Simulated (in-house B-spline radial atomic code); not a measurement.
# Mn⁵⁺: ionisation energy by several methods

Aim: the ionisation energy of Mn⁵⁺ by several methods, each as the difference of two self-consistent energies (Mn⁵⁺ and the next ion, [Ar] 3d1).

The numbers are computed with in-house B-spline radial atomic code version 1 (non-relativistic, several functionals, spin-polarised; spherical all-electron atom at the radial basis limit), except any that are marked as measured or tabulated.

## Step 1: Starting point

| Item | Value |
| --- | --- |
| element | manganese (Z = 25) |
| charge | +5 |
| electrons | 20 |
| configuration | [Ar] 3d2 |
| nucleus | point |

The outer shells:

[Ar] 3d2
```
[Ar] core
3d [↑ ][↑ ][  ][  ][  ]
```

Where spins are not typed, each open shell is filled with up spins first.

## Step 2: PW91

The run's settings:

```ini
Z = 25
electrons = 20.0
configuration = [Ar] 3d2
hamiltonian = nr
method = pw91,pw91
spin_polarised = True
```

## Step 3: BP86

The run's settings:

```ini
Z = 25
electrons = 20.0
configuration = [Ar] 3d2
hamiltonian = nr
method = b88,p86
spin_polarised = True
```

## Step 4: revTPSS

The run's settings:

```ini
Z = 25
electrons = 20.0
configuration = [Ar] 3d2
hamiltonian = nr
method = revtpss,revtpss
spin_polarised = True
```

## Step 5: BLYP

The run's settings:

```ini
Z = 25
electrons = 20.0
configuration = [Ar] 3d2
hamiltonian = nr
method = b88,lyp
spin_polarised = True
```

## Step 6: PBEsol

The run's settings:

```ini
Z = 25
electrons = 20.0
configuration = [Ar] 3d2
hamiltonian = nr
method = pbesol
spin_polarised = True
```

## Step 7: RPBE

The run's settings:

```ini
Z = 25
electrons = 20.0
configuration = [Ar] 3d2
hamiltonian = nr
method = rpbe,pbe
spin_polarised = True
```

## Step 8: OLYP

The run's settings:

```ini
Z = 25
electrons = 20.0
configuration = [Ar] 3d2
hamiltonian = nr
method = optx,lyp
spin_polarised = True
```

## Step 9: TPSS

The run's settings:

```ini
Z = 25
electrons = 20.0
configuration = [Ar] 3d2
hamiltonian = nr
method = tpss,tpss
spin_polarised = True
```

## Step 10: exchange-only LDA

The run's settings:

```ini
Z = 25
electrons = 20.0
configuration = [Ar] 3d2
hamiltonian = nr
method = lda,
spin_polarised = True
```

Before running: The tabulated ionisation energy is 95.604 ± 0.025 eV (measured; NIST Atomic Spectra Database). What does each method give, and which comes nearest?

As calculated:

| method | rung | total energy (hartree) | ΔSCF (eV) | −ε highest (eV) | ΔSCF less tabulated (eV) |
| --- | --- | --- | --- | --- | --- |
| exchange-only LDA | LDA | -1140.0368 | 94.128 | 82.637 (3d up) | -1.476 |
| PW91 | GGA | -1144.3149 | 95.808 | 84.251 (3d up) | +0.204 |
| BP86 | GGA | -1144.4050 | 95.703 | 84.145 (3d up) | +0.099 |
| BLYP | GGA | -1144.3178 | 95.611 | 84.049 (3d up) | +0.007 |
| PBEsol | GGA | -1142.9099 | 95.631 | 84.085 (3d up) | +0.027 |
| RPBE | GGA | -1144.2193 | 95.593 | 84.052 (3d up) | -0.011 |
| OLYP | GGA | -1144.4940 | 96.130 | 84.575 (3d up) | +0.526 |
| revTPSS | meta-GGA | -1143.9678 | 95.321 | 83.828 (3d up) | -0.283 |
| TPSS | meta-GGA | -1144.3095 | 95.476 | 83.960 (3d up) | -0.128 |

**Reading.** Against the tabulated ionisation energy, 95.604 ± 0.025 eV (measured; NIST Atomic Spectra Database), the best here is BLYP (+0.007 eV) and the worst exchange-only LDA (-1.476 eV, or 1.5 %). These runs lack relativity altogether, which can outweigh the gaps between the methods, so the nearest may be so by luck. Open shells are averaged (over orientations, and over spins where the run is restricted), while tables refer to the lowest levels. For the semilocal functionals minus the highest level recovers only 88 % of their own ΔSCF value, a mark of self-interaction.

Members of this set that are not shown: 12 used exact exchange with fractional occupations of an open shell, which is unsound here.

**Sources of the measured values.**

NIST Atomic Spectra Database reports: ionisation energy of Mn⁵⁺ 95.604 ± 0.025 eV.

Timing: 9 timed runs behind this needed 0.1 to 0.3 s of wall time each (median 0.12 s), on one thread (processor not recorded).
